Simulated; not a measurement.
Program: an electronic-structure code.

Input file:

```yaml
crystal:
  lattice:
    - [0.0, 5.38631, 5.38631]
    - [5.38631, 0.0, 5.38631]
    - [5.38631, 5.38631, 0.0]
  atoms:
    - { symbol: Si, position: [0.14155968, 0.09643, 0.13661312] }
    - { symbol: Si, position: [0.3669264, 0.37873269, 0.3765905] }
    - { symbol: Ni, position: [-0.00096815, -0.00076529, 0.00366186] }
    - { symbol: Si, position: [0.0948908, 0.13915448, 0.62828342] }
    - { symbol: Si, position: [0.37779262, 0.36668078, 0.87645435] }
    - { symbol: Si, position: [0.1221379, 0.62297391, 0.13248573] }
    - { symbol: Si, position: [0.36292045, 0.87321676, 0.35981988] }
    - { symbol: Ni, position: [0.00417697, 0.46256199, 0.0375534] }
    - { symbol: Si, position: [0.12496775, 0.63514879, 0.64199292] }
    - { symbol: Si, position: [0.37521591, 0.8772346, 0.86765873] }
    - { symbol: Ni, position: [-0.00589418, 0.53568145, 0.5058898] }
    - { symbol: Si, position: [0.62291138, 0.1218454, 0.12156147] }
    - { symbol: Si, position: [0.87277027, 0.36297379, 0.40401645] }
    - { symbol: Ni, position: [0.53718364, -0.00690671, -0.03681637] }
    - { symbol: Si, position: [0.63566562, 0.12524501, 0.59744115] }
    - { symbol: Si, position: [0.87616346, 0.3754978, 0.87927584] }
    - { symbol: Ni, position: [0.46102658, 0.00576216, 0.49479948] }
    - { symbol: Si, position: [0.63133682, 0.62000359, 0.12401336] }
    - { symbol: Si, position: [0.85689134, 0.90184048, 0.37629084] }
    - { symbol: Ni, position: [0.49922057, 0.49969497, -0.00116422] }
    - { symbol: Si, position: [0.62054047, 0.63195472, 0.62215686] }
    - { symbol: Si, position: [0.9032576, 0.85931814, 0.86394195] }
    - { symbol: Ni, position: [0.49879061, 0.49935488, 0.50020628] }
magnetization:
  spin_polarized: true
total_charge: -2
basis:
  ecutwfc: 420.0
kpoints:
  mp_grid: { grid: [2, 2, 2] }
hamiltonian:
  xc: pbe
  pseudopotentials: { kind: paw, paw: { folder: soft_1 } }
scf:
  occupations: { method: gaussian, width: 0.05 }
  lower_state_search: "off"
  max_iter: 67
neb:
  images: 3
  f_tol: 0.05
  max_iterations: 8
  order_check: false
  spring: 50.0
  optimiser: bfgs
  final_atoms:
    - { symbol: Si, position: [0.12263556, 0.12578815, 0.12578815] }
    - { symbol: Si, position: [0.35603964, 0.38132012, 0.38132012] }
    - { symbol: Ni, position: [0.0, 0.0, 0.0] }
    - { symbol: Si, position: [0.11867988, 0.14396036, 0.61867988] }
    - { symbol: Si, position: [0.37421185, 0.37736444, 0.87421185] }
    - { symbol: Si, position: [0.11867988, 0.61867988, 0.14396036] }
    - { symbol: Si, position: [0.37421185, 0.87421185, 0.37736444] }
    - { symbol: Ni, position: [0.0, 0.5, 0.0] }
    - { symbol: Si, position: [0.11867988, 0.61867988, 0.61867988] }
    - { symbol: Si, position: [0.37421185, 0.87421185, 0.87421185] }
    - { symbol: Ni, position: [0.0, 0.0, 0.5] }
    - { symbol: Si, position: [0.62578815, 0.12578815, 0.12578815] }
    - { symbol: Si, position: [0.88132012, 0.38132012, 0.38132012] }
    - { symbol: Ni, position: [0.5, 0.0, 0.0] }
    - { symbol: Si, position: [0.62578815, 0.12578815, 0.62263556] }
    - { symbol: Si, position: [0.88132012, 0.38132012, 0.85603964] }
    - { symbol: Ni, position: [0.5, 0.0, 0.5] }
    - { symbol: Si, position: [0.62578815, 0.62263556, 0.12578815] }
    - { symbol: Si, position: [0.88132012, 0.85603964, 0.38132012] }
    - { symbol: Ni, position: [0.5, 0.5, 0.0] }
    - { symbol: Si, position: [0.64396036, 0.61867988, 0.61867988] }
    - { symbol: Si, position: [0.87736444, 0.87421185, 0.87421185] }
    - { symbol: Ni, position: [0.5, 0.5, 0.5] }
```

Command:

```bash
$ dft run input.yaml --threads 4 --pin off --max-ram 10240MiB --backend cpu --events-out ev --progress --plain --runs-dir out
```

Task: What does the program answer?

Result: The program refused the input.

```
Error: YAML parse error: error: line 50 column 14: unknown variant `bfgs`, expected one of quadratic_models, fire, lbfgs
  --> <input>:50:14
   |
48 |   order_check: false
49 |   spring: 50.0
50 |   optimiser: bfgs
   |              ^ unknown variant `bfgs`, expected one of quadratic_models, fire, lbfgs
51 |   final_atoms:
52 |     - { symbol: Si, position: [0.12263556, 0.12578815, 0.12578815] }
```

Cost: the PBE path search behind this (23 atoms in its input) lasted 0.02 s of wall time on 4 threads of Arm Neoverse V2. The host was shared, and the program was a development build.
